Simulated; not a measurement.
# NaHF2: relaxation and properties, part 3 of 4

The task, for NaHF2: find the equilibrium cell, compute bands, density of states and charges and see how the gap depends on the functional.

DFT PBE+D3(BJ), scalar-relativistic, plane waves, PAW. The steps go on from the part before. Steps at another level of theory say so in their titles or inputs.

### Step 5. Level of theory: r2SCAN

Input file input.yaml:

```yaml
crystal:
  lattice:
    - [1.7367649141, 1.0027216907, 4.6088801875]
    - [-1.7367649141, 1.0027216907, 4.6088801875]
    - [0.0, -2.0054433813, 4.6088801875]
  atoms:
    - { symbol: Na, position: [0.0, 0.0, 0.0] }
    - { symbol: H, position: [0.5, 0.5, 0.5] }
    - { symbol: F, position: [0.4172854821, 0.4172854821, 0.4172854821] }
    - { symbol: F, position: [0.5827145179, 0.5827145179, 0.5827145179] }
basis:
  ecutwfc: 500
kpoints:
  mp_grid: { grid: [9, 9, 9] }
  band_path:
    path:
      - [[0.0, 0.0, 0.0], [0.5, 0.5, 0.5], [0.80177757, 0.19822243, 0.5]]
      - [[0.5, -0.19822243, 0.19822243], [0.5, 0.0, 0.0], [0.0, 0.0, 0.0], [0.34911122, -0.34911122, 0.0]]
      - [[0.65088878, 0.0, 0.34911122], [0.5, 0.0, 0.5], [0.0, 0.0, 0.0]]
    npoints: 14
hamiltonian:
  xc: r2scan
scf:
  occupations: { method: gaussian, width: 0.02 }
  n_extra_bands: 10
output:
  forces: true
  stress: true
  eigenvalues: true
  populations: true
  dos: { projected: true, de: 0.02, nscf_kmesh: { grid: [14, 14, 14] } }
  bader: true
  write_density: true
  write_potential: true
  elf: true
  volumetric_format: npy
```

Command:

```sh
> dft run input.yaml --threads 1 --pin off --max-ram 2560MiB --backend cpu --events-out ev --progress --plain --runs-dir out
```

The log of the run:

```text
Warning: RAYON_NUM_THREADS=1 ignored (pool sized by the plan → 1); use --threads N
basis.fft_grid_basis auto: the FFT boxes are laid along the combinations [[1, -1, 0], [0, 1, 0], [0, -1, 1]] of the cell's own vectors, 3.474, 5.026 and 3.474 Å long. The dense box has 27×40×27 points. Along the cell's own vectors, as sized, it would have 40×40×40, 2.19 times as many. Of the 12 symmetry operations that the crystal satisfies within crystal.symmetry.tolerance (time reversal apart; of a slab, those that keep its plane) the dense box along the cell's own vectors carries 12, and the one as laid loses 8 of those. basis.fft_grid_basis: typed keeps the cell's own vectors: state it where this run's energies or levels are differenced outside the engine with another run's, or held beside a run that keeps those vectors. Those combinations have planes normal to reciprocal vector 3, as the cell's own vectors have. Each planar average written beside output.write_density, output.write_potential has a row for each plane of the box: 27. The volumetric files lie along those combinations, not along the cell's own vectors: a cube or XSF file states them, and fields.json those of NumPy files.
scf.n_extra_bands = 10 over 12 filled bands (N_el = 24.0): the run solves 22 bands
Engine: dft, x86_64-unknown-linux-gnu
Pseudopotentials: kind: paw
Pseudopotential: Na, paw, valence charge 9, recommended cutoff 500 eV (meta_gga), Na.paw
Pseudopotential: H, paw, valence charge 1, recommended cutoff 500 eV (meta_gga), H.paw
Pseudopotential: F, paw, valence charge 7, recommended cutoff 500 eV (meta_gga), F.paw
Functional definition: r2SCAN
  parameter k0 = 0.174
  parameter k1 = 0.065
  parameter a1 = 4.9479
  exchange = r2scan_x(k0 = k0, k1 = k1, a1 = a1)
  correlation = r2scan_c
Crystal: 4 atoms, lattice volume = 48.158 Å³
Basis set: ecut = 500 eV, 1211 PW (Γ), FFT grids on a1−a2, a2, −a2+a3, exchange–correlation on 108×160×108 points (64 copies of the dense FFT grid, shifted against one another)
Bands: 22, of which v1, the nominal top of the filled ones, is band 12 counted from 1 (11 counted from 0)
Symmetry: 12 space group operations
Space group: R-3m (ITA 166), of the structure as read, at distance tolerance 3.6e-5 Å
k-points: 85 of 729
Non-local potential: Na, projectors of the file, l = 0: 3, l = 1: 2, l = 2: 1
Non-local potential: H, projectors of the file, l = 0: 2, l = 1: 1
Non-local potential: F, projectors of the file, l = 0: 2, l = 1: 2, l = 2: 1
PAW form: soft (Blöchl's): semilocal exchange-correlation on the pseudo side does not see the compensation charge
PAW frozen core: Na, regenerated for the run's functional (the file was generated under x = pbe(κ = 0.804, μ = 0.2195149727645171), c = pbe(β = 0.06672455060314922))
PAW frozen core: F, regenerated for the run's functional (the file was generated under x = pbe(κ = 0.804, μ = 0.2195149727645171), c = pbe(β = 0.06672455060314922))
PAW one-centre angular grid: Na, 302 points (default); XC on 339 of its mesh's 2595 points in the sphere
PAW one-centre angular grid: H, 302 points (default); XC on 160 Gauss nodes
PAW one-centre angular grid: F, 302 points (default); XC on 160 Gauss nodes
Initial density: superposition of atomic densities (neutral atoms: chi_scale 0, normalization atom), corrected by the library's trained network
Initial wavefunctions: pseudopotential atomic-orbital guess
Functional: x = r2scan, c = r2scan; τ floored in thin density (d = 2e-4 eV/Å³)
SCF iter   1: F=—  HF=-3127.765751 eV  |F-HF|=—  |Δ(HF+E_count)|=         —  Δρ=8.53e-3  dr2=2.41e-2  dr2_τ=8.07e-2  ethr=1.77e-3  ⟨swp⟩=6.0  Hψ=8151  notcnv=0  defer=69
preconditioner: auto → none  [insulator: Δε(μ)=7.930 eV  Ē_g=28.363 eV  σ=0.020 eV  W_gap=1.00  n_scr=14 (ndim 8)  ℏωp=25.1 eV  f_vac=0.263  D(μ)=0.00/eV (n_scr^D=0)  ε∞_Penn≈1.8]
SCF iter   2: F=—  HF=-3127.813088 eV  |F-HF|=—  |Δ(HF+E_count)|=   4.73e-2  Δρ=4.02e-3  dr2=2.02e-3  dr2_τ=8.32e-4  ethr=1.00e-4  ⟨swp⟩=3.0  Hψ=4687  notcnv=0  defer=249
SCF iter   3: F=—  HF=-3127.813189 eV  |F-HF|=—  |Δ(HF+E_count)|=   1.01e-4  Δρ=1.26e-3  dr2=3.88e-4  dr2_τ=7.54e-5  ethr=8.41e-6  ⟨swp⟩=2.6  Hψ=3009  notcnv=0  defer=249
SCF iter   4: F=—  HF=-3127.813225 eV  |F-HF|=—  |Δ(HF+E_count)|=   3.52e-5  Δρ=4.53e-4  dr2=2.94e-5  dr2_τ=6.46e-6  ethr=1.61e-6  ⟨swp⟩=1.4  Hψ=1940  notcnv=0  defer=249
SCF iter   5: F=—  HF=-3127.813236 eV  |F-HF|=—  |Δ(HF+E_count)|=   1.15e-5  Δρ=4.89e-5  dr2=3.46e-7  dr2_τ=1.15e-7  ethr=1.23e-7  ⟨swp⟩=3.0  Hψ=2457  notcnv=0  defer=249
SCF iter   6: F=-3127.813237 eV  HF=-3127.813237 eV  |F-HF|=1.92e-8  |Δ(HF+E_count)|=   4.11e-7  Δρ=8.75e-6  dr2=9.00e-9  dr2_τ=4.49e-9  ethr=4.17e-10  ⟨swp⟩=12.3  Hψ=12001  notcnv=0
SCF 1 converged in 6 iterations: F = -3127.813237 eV  dr2 = 9.00e-9
NSCF: frozen V_eff on 101 k-points
NSCF: frozen V_eff on 288 k-points
SCF converged after 6 iterations
Free energy (F): -3127.813237 eV
Harris-Foulkes:  -3127.813237 eV  (|F-HF|=1.92e-8)
Internal energy: -3127.813237 eV  (E = F + TS)
E sigma→0 (E₀):  -3127.813237 eV
Fermi energy:    1.443768 eV
--- Per-component energies (eV) ---
  E_band       = -366.750318
  E_kinetic    = 551.327728
  E_local      = -2684.391830  (includes V_loc(G=0)·N_el)
  E_nonlocal   = 263.055502
  E_hartree    = 987.099744
  E_xc         = -204.663279
  E_vxc        = -302.191820  (∫ρ·V_xc dr)
  E_paw        = -674.411779  (= ΣΔE_a)
  E_vpaw       = -192.400307  (= ΣTr[D̂ρ^β])
  E_aug_tail   = 0.001765  (compensation charges beyond the density's cutoff)
  E_vtau       = 23.650342  (kinetic-family band-sum trace: ∫τ·v_τ [+ j·A + Jᵃ·Aᵃ] dr)
  E_ewald      = -1365.742038
  E_core_change = -0.089050  (= ΣΔE_core)
  E_smearing   = -0.000000  (= −TS)
  E_closure    = 0.000000  (closes the sum)
  Σ components = -3127.813237   (vs F -3127.813237, Δ=0.00e0)
--- Forces (eV/Å), atoms counted from 1 ---
  atom   1  Na     0.00000000     0.00000000     0.00000000
  atom   2  H     -0.00000000     0.00000000     0.00000000
  atom   3  F     -0.00000000     0.00000000     0.14845990
  atom   4  F      0.00000000    -0.00000000    -0.14845990
  max |Σ_I F_I| component: 5.78e-19 eV/Å
--- Stress (GPa, compression-positive) ---
       -1.047970       0.000000      -0.000000
        0.000000      -1.047970      -0.000000
       -0.000000      -0.000000      -2.556901
  P = ⅓ Tr σ = -1.5509 GPa (-15.509 kbar)
--- Band table (eV; the first three rows and the last of 85) ---
  k-point 0: bands = ["-50.8639", "-23.9802", "-22.8547", "-21.2568", "-21.2568", "-21.1409", "-7.3499", "-2.8924", "-2.8924", "-2.6208", "-2.6208", "-2.4868", "5.2907", "11.7560", "12.9121", "16.2153", "17.7838", "17.7838", "20.0601", "20.1394", "20.1394", "22.1838"]
  k-point 1: bands = ["-50.8635", "-23.9794", "-22.8402", "-21.2588", "-21.2518", "-21.1565", "-7.3119", "-3.0367", "-2.9113", "-2.6896", "-2.6315", "-2.4738", "5.6218", "11.8376", "13.0679", "16.0002", "16.4947", "17.8493", "19.1217", "19.8405", "21.1074", "21.6837"]
  k-point 2: bands = ["-50.8623", "-23.9771", "-22.8022", "-21.2637", "-21.2425", "-21.1937", "-7.2139", "-3.3751", "-2.9586", "-2.7971", "-2.6586", "-2.5053", "6.5089", "11.9990", "13.4932", "14.4117", "16.1334", "17.5135", "17.9881", "19.3549", "20.0272", "22.7205"]
  k-point 84: bands = ["-50.8634", "-23.9318", "-22.8714", "-21.2588", "-21.2403", "-21.2190", "-6.7884", "-3.3705", "-3.1714", "-3.1088", "-2.4577", "-2.4165", "7.1953", "8.6117", "14.7765", "16.1483", "18.0498", "18.4243", "18.8889", "19.1772", "21.2669", "22.0952"]
--- Löwdin populations: 4 sites ---
  site symbol       q [e]
     0     Na      8.1811
     1      H      0.5467
     2      F      7.5968
     3      F      7.5968
  spilling = 0.003277 (of n_electrons = 24.000000)
--- Bader charges: 4 sites ---
  site symbol  charge [e]  shift [e]
     0     Na      0.9095     0.0006
     1      H      0.7343     0.0030
     2      F     -0.8219     0.0012
     3      F     -0.8219     0.0012
  estimated error of the sums over rays = 1.9e-4 e
```

Run time: 42 s. Hardware: 1 thread of Intel Xeon Platinum 8488C (Sapphire Rapids), shared host; peak memory 0.6 GiB.

Per atom:

```tsv
atom	Löwdin electrons	Bader charge (e)	Bader volume (Å³)
Na1	8.18	+0.91	8.4
H2	0.55	+0.73	1.0
F3	7.60	-0.82	18.9
F4	7.60	-0.82	18.9
```

From bands.tsv, the levels nearest the gap at the path's corners, in eV from the valence-band top:

```tsv
point	band 9	band 10	band 11	band 12	band 13	band 14
Γ	-0.49	-0.22	-0.22	-0.09	7.69	14.15
T	-0.70	-0.70	0.00	0.00	9.36	10.75
H2	-1.10	-0.79	-0.30	-0.26	13.12	13.47
H0	-1.10	-0.79	-0.30	-0.26	13.12	13.47
L	-0.65	-0.51	-0.31	-0.27	11.93	12.56
Γ	-0.49	-0.22	-0.22	-0.09	7.69	14.15
S0	-1.15	-0.59	-0.50	-0.20	13.24	13.29
S2	-1.15	-0.59	-0.50	-0.20	13.24	13.29
F	-0.83	-0.78	-0.45	-0.12	12.70	13.03
Γ	-0.49	-0.22	-0.22	-0.09	7.69	14.15
```

Highest filled and lowest empty level along the path:

```
distance (1/Å)  highest filled (eV)  lowest empty (eV)
          0.00                -0.09               7.69
          0.19                -0.16               7.92
          0.39                -0.07               8.51
          0.58                -0.01               9.20
          0.84                -0.01               9.47
          1.15                -0.06              10.29
          1.46                -0.17              11.67
          1.77                -0.26              13.12
          1.93                -0.24              13.09
          2.13                -0.23              12.49
          2.34                -0.25              12.04
          2.57                -0.27              11.69
          2.87                -0.18               9.99
          3.18                -0.09               8.51
          3.48                -0.08               7.72
          3.83                -0.06               8.12
          4.19                -0.09               9.71
          4.55                -0.17              11.85
          4.82                -0.20              13.24
          4.98                -0.18              12.96
          5.13                -0.15              12.79
          5.29                -0.12              12.71
          5.53                -0.12              11.81
          5.86                -0.14               9.83
          6.18                -0.12               8.30
          6.51                -0.09               7.69
```

States per cell in windows of 1 eV, from dos.tsv and pdos.tsv (zero at the valence-band top):

| from | to | total | Na 3s | F 2p |
| --- | --- | --- | --- | --- |
| -4 | -3 | 0.00 | 0.00 | 0.00 |
| -3 | -2 | 0.00 | 0.00 | 0.00 |
| -2 | -1 | 1.82 | 0.06 | 1.74 |
| -1 | 0 | 8.18 | 0.04 | 8.10 |
| 0 | 1 | 0.00 | 0.00 | 0.00 |
| 1 | 2 | 0.00 | 0.00 | 0.00 |
| 2 | 3 | 0.00 | 0.00 | 0.00 |
| 3 | 4 | 0.00 | 0.00 | 0.00 |
| 4 | 5 | 0.00 | 0.00 | 0.00 |
| 5 | 6 | 0.00 | 0.00 | 0.00 |
| 6 | 7 | 0.00 | 0.00 | 0.00 |
| 7 | 8 | 0.02 | 0.01 | 0.00 |
| 8 | 9 | 0.18 | 0.12 | 0.01 |
| 9 | 10 | 0.35 | 0.19 | 0.02 |
| 10 | 11 | 0.45 | 0.22 | 0.03 |

A further 14 or so states lie below the table's range.

Axes a, b and c in the maps are those of this run's conventional cell (a, b, c = 3.474, 3.474, 13.827 Å).

Density in a lattice plane of the grid's cell (edges 3.47 and 13.83 Å, at 0.000 of the third edge), which holds Na and H and F.

Values in e/Å³, 12 rows by 6 columns:
```
 0.03  0.03  0.11  0.23  0.11  0.03
 0.00  0.01  0.03  0.05  0.03  0.01
 0.01  0.02  0.11  0.24  0.11  0.02
 0.10  0.06  0.04  0.10  0.05  0.06
14.01  2.35  0.11  0.02  0.11  2.35
 1.39  0.23  0.03  0.01  0.03  0.23
14.01  2.35  0.11  0.02  0.11  2.35
 0.10  0.06  0.05  0.10  0.04  0.06
 0.01  0.02  0.11  0.24  0.11  0.02
 0.00  0.01  0.03  0.05  0.03  0.01
 0.03  0.03  0.11  0.23  0.11  0.03
20.75  2.59  0.04  0.04  0.04  2.59
```
Columns run along the first of these edges and rows up along the second, over one cell in 6 and 12 even steps from the bottom left corner. Atoms in the plane (fractional): Na at (0.00, 0.00), H at (0.00, 0.50), F at (1.00, 0.42), F at (1.00, 0.58).

ELF in the same plane.

Values, 12 rows by 6 columns:
```
0.01 0.01 0.39 0.61 0.39 0.01
0.00 0.00 0.02 0.03 0.02 0.00
0.00 0.03 0.39 0.57 0.39 0.03
0.29 0.08 0.01 0.02 0.01 0.08
0.41 0.83 0.39 0.01 0.39 0.83
0.71 0.18 0.02 0.00 0.02 0.18
0.41 0.83 0.39 0.01 0.39 0.83
0.29 0.08 0.01 0.02 0.01 0.08
0.00 0.03 0.39 0.57 0.39 0.03
0.00 0.00 0.02 0.03 0.02 0.00
0.01 0.01 0.39 0.61 0.39 0.01
0.14 0.63 0.01 0.01 0.01 0.63
```
Columns run along the first of these edges and rows up along the second, over one cell in 6 and 12 even steps from the bottom left corner. Atoms in the plane (fractional): Na at (0.00, 0.00), H at (0.00, 0.50), F at (1.00, 0.42), F at (1.00, 0.58).

Both are smooth fields of the valence electrons: close to the nuclei they are not physical.

The highest ELF values outside the cores: 0.83 in the shell around F, 0.5 Å from F; 0.71 at H.

### Step 6. Changing settings: mp_grid.shift [0.5, 0.5, 0.5], chi_scale 0.0, accuracy low, ecutwfc left out

Input file input.yaml:

```yaml
crystal:
  lattice:
    - [1.7367649141, 1.0027216907, 4.6088801875]
    - [-1.7367649141, 1.0027216907, 4.6088801875]
    - [0.0, -2.0054433813, 4.6088801875]
  atoms:
    - { symbol: Na, position: [0.0, 0.0, 0.0] }
    - { symbol: H, position: [0.5, 0.5, 0.5] }
    - { symbol: F, position: [0.4172854821, 0.4172854821, 0.4172854821] }
    - { symbol: F, position: [0.5827145179, 0.5827145179, 0.5827145179] }
kpoints:
  mp_grid: { grid: [9, 9, 9], shift: [0.5, 0.5, 0.5] }
hamiltonian:
  xc: r2scan
scf:
  occupations: { method: gaussian, width: 0.02 }
  initial_density: { chi_scale: 0.0 }
output:
  forces: true
  eigenvalues: true
  stress: true
accuracy: low
```

Command:

```sh
> dft run input.yaml --threads 1 --pin off --max-ram 2560MiB --backend cpu --events-out ev --progress --plain --runs-dir out
```

The log of the run, cut to the lines that bear on the results:

```text
settings of this run that can trade accuracy for cost: accuracy: low. Do not mix this run's numbers with those of runs without the same settings; the input reference describes each key
Warning: RAYON_NUM_THREADS=1 ignored (pool sized by the plan → 1); use --threads N
[...]
[... 2 set-up lines as earlier in the session ...]
[...]
        0.000000      -1.047444      -0.000000
       -0.000000      -0.000000      -2.556978
  P = ⅓ Tr σ = -1.5506 GPa (-15.506 kbar)
--- Band table (eV; the first three rows and the last of 85) ---
  k-point 0: bands = ["-50.8636", "-23.9793", "-22.8551", "-21.2566", "-21.2566", "-21.1428", "-7.3354", "-2.9034", "-2.9034", "-2.6097", "-2.6097", "-2.5128", "5.3258", "11.4973", "13.1953", "16.1920"]
[...]
settings of this run that can trade accuracy for cost: accuracy: low. Do not mix this run's numbers with those of runs without the same settings; the input reference describes each key
```

Run time: 5.1 s. Hardware: 1 thread of Intel Xeon Platinum 8488C (Sapphire Rapids), shared host; peak memory 0.44 GiB.

```tsv
run	ending	energy change	pressure (GPa)	gap (eV)	force (eV/Å)	cycles	time
step 5	converged	0	-1.6	7.69	0.15	6	42 s
variant	converged	0.0 meV/atom	-1.6	7.72	0.15	7	5.1 s
```

Changing the k-point mesh, start and accuracy level moves the energy by 0.0 meV/atom, and the gap on the mesh goes from 7.69 to 7.72 eV. A gap read on a mesh depends on which points the mesh holds, and a coarse mesh shifts the density too.

### Step 7. Band edges anywhere in the zone (r2SCAN)

Input file input.yaml:

```yaml
crystal:
  lattice:
    - [1.7367649141, 1.0027216907, 4.6088801875]
    - [-1.7367649141, 1.0027216907, 4.6088801875]
    - [0.0, -2.0054433813, 4.6088801875]
  atoms:
    - { symbol: Na, position: [0.0, 0.0, 0.0] }
    - { symbol: H, position: [0.5, 0.5, 0.5] }
    - { symbol: F, position: [0.4172854821, 0.4172854821, 0.4172854821] }
    - { symbol: F, position: [0.5827145179, 0.5827145179, 0.5827145179] }
basis:
  ecutwfc: 500
kpoints:
  mp_grid: { grid: [9, 9, 9] }
  band_path: { path: [VBM, CBM], npoints: 2 }
hamiltonian:
  xc: r2scan
scf:
  occupations: { method: gaussian, width: 0.02 }
output:
  forces: false
  stress: false
  eigenvalues: true
checkpoint:
  read: start.run
  write: ck
  compress: false
  write_wavefunctions: false
  write_every: 100000
```

Command:

```sh
> dft run input.yaml --threads 1 --pin off --max-ram 2560MiB --backend cpu --events-out ev --progress --plain --runs-dir out
```

The log of the run, cut to the lines that bear on the results:

```text
Warning: checkpoint.read: basis.fft_grid_basis: the saved state records [[1, -1, 0], [0, 1, 0], [0, -1, 1]]; without it this run's FFT boxes would lie on [[1, 0, -1], [0, 1, -1], [0, 0, 1]]; this run lays them on the saved basis, on which the saved density and orbitals are stored
Warning: RAYON_NUM_THREADS=1 ignored (pool sized by the plan → 1); use --threads N
[...]
[... 3 set-up lines as earlier in the session ...]
[...]
NSCF: frozen V_eff on 32 k-points
NSCF: frozen V_eff on 32 k-points
NSCF: frozen V_eff on 32 k-points
NSCF: frozen V_eff on 2 k-points
NSCF: frozen V_eff on 6 k-points
NSCF: frozen V_eff on 6 k-points
NSCF: frozen V_eff on 6 k-points
NSCF: frozen V_eff on 3 k-points
NSCF: frozen V_eff on 3 k-points
SCF converged after 2 iterations
Free energy (F): -3127.813237 eV
[...]
E sigma→0 (E₀):  -3127.813237 eV
Fermi energy:    1.443777 eV
[...]
--- Band table (eV; the first three rows and the last of 85) ---
  k-point 0: bands = ["-50.8639", "-23.9802", "-22.8547", "-21.2568", "-21.2568", "-21.1408", "-7.3499", "-2.8924", "-2.8924", "-2.6208", "-2.6208", "-2.4868", "5.2907", "11.7560", "12.9121", "16.2153"]
[...]
```

Wall time 6.4 s (1 thread of Intel Xeon Platinum 8488C (Sapphire Rapids), shared host); peak memory 0.49 GiB.

start.run is the saved state of the run that this one goes on from.

### Step 8. Eigenvalues a small step from each edge (r2SCAN)

input.yaml: that of step 7 with these lines changed.

```diff
@@ -14,3 +14,2 @@
   mp_grid: { grid: [9, 9, 9] }
-  band_path: { path: [VBM, CBM], npoints: 2 }
 hamiltonian:
@@ -23,2 +22,35 @@
   eigenvalues: true
+  eigenstates:
+    kpoints:
+      - [0.5, 0.5, 0.5]
+      - [0.505528294, 0.494471706, 0.5]
+      - [0.494471706, 0.505528294, 0.5]
+      - [0.503191762, 0.503191762, 0.493616475]
+      - [0.496808238, 0.496808238, 0.506383525]
+      - [0.514670521, 0.514670521, 0.514670521]
+      - [0.485329479, 0.485329479, 0.485329479]
+      - [0.506166011, 0.498347822, 0.495486167]
+      - [0.493833989, 0.501652178, 0.504513833]
+      - [0.51428272, 0.506464531, 0.510373625]
+      - [0.48571728, 0.493535469, 0.489626375]
+      - [0.512630542, 0.512630542, 0.505859792]
+      - [0.487369458, 0.487369458, 0.494140208]
+      - [0.513504556, 0.507121032, 0.5047845]
+      - [0.486495444, 0.492878968, 0.4952155]
+      - [0.0, 0.0, 0.0]
+      - [0.005528294, -0.005528294, 0.0]
+      - [-0.005528294, 0.005528294, 0.0]
+      - [0.003191762, 0.003191762, -0.006383525]
+      - [-0.003191762, -0.003191762, 0.006383525]
+      - [0.014670521, 0.014670521, 0.014670521]
+      - [-0.014670521, -0.014670521, -0.014670521]
+      - [0.006166011, -0.001652178, -0.004513833]
+      - [-0.006166011, 0.001652178, 0.004513833]
+      - [0.01428272, 0.006464531, 0.010373625]
+      - [-0.01428272, -0.006464531, -0.010373625]
+      - [0.012630542, 0.012630542, 0.005859792]
+      - [-0.012630542, -0.012630542, -0.005859792]
+      - [0.013504556, 0.007121032, 0.0047845]
+      - [-0.013504556, -0.007121032, -0.0047845]
+    e_range: [-9.189158, 9.189158]
 checkpoint:
```

Command:

```sh
> dft run input.yaml --threads 1 --pin off --max-ram 2560MiB --backend cpu --events-out ev --progress --plain --runs-dir out
```

The log of the run, cut to the lines that bear on the results:

```text
[...]
NSCF: frozen V_eff on 30 k-points
SCF converged after 2 iterations
Free energy (F): -3127.813237 eV
[...]
E sigma→0 (E₀):  -3127.813237 eV
Fermi energy:    1.443777 eV
[...]
--- Band table (eV; the first three rows and the last of 85) ---
  k-point 0: bands = ["-50.8639", "-23.9802", "-22.8547", "-21.2568", "-21.2568", "-21.1408", "-7.3499", "-2.8924", "-2.8924", "-2.6208", "-2.6208", "-2.4868", "5.2907", "11.7560", "12.9121", "16.2153"]
[...]
```

Wall time 4.9 s (1 thread of Intel Xeon Platinum 8488C (Sapphire Rapids), shared host); peak memory 0.45 GiB.

The search puts the valence top at k = (0.500, 0.500, 0.500) and the conduction bottom at (0.000, 0.000, 0.000), 7.69 eV apart.

Curvature masses (electron masses; step 0.02 1/Å; n/a where the band is flat or the point is no extremum):

```tsv
carrier	band	x	y	z	[110]	[101]	[011]	[111]
hole	12	12.73	12.73	4.54	12.78	7.42	5.20	10.98
hole	11	3.13	3.13	4.54	3.13	3.54	4.49	3.16
electron	13	0.63	0.63	0.62	0.63	0.63	0.63	0.63
```

[end of part 3 of 4]
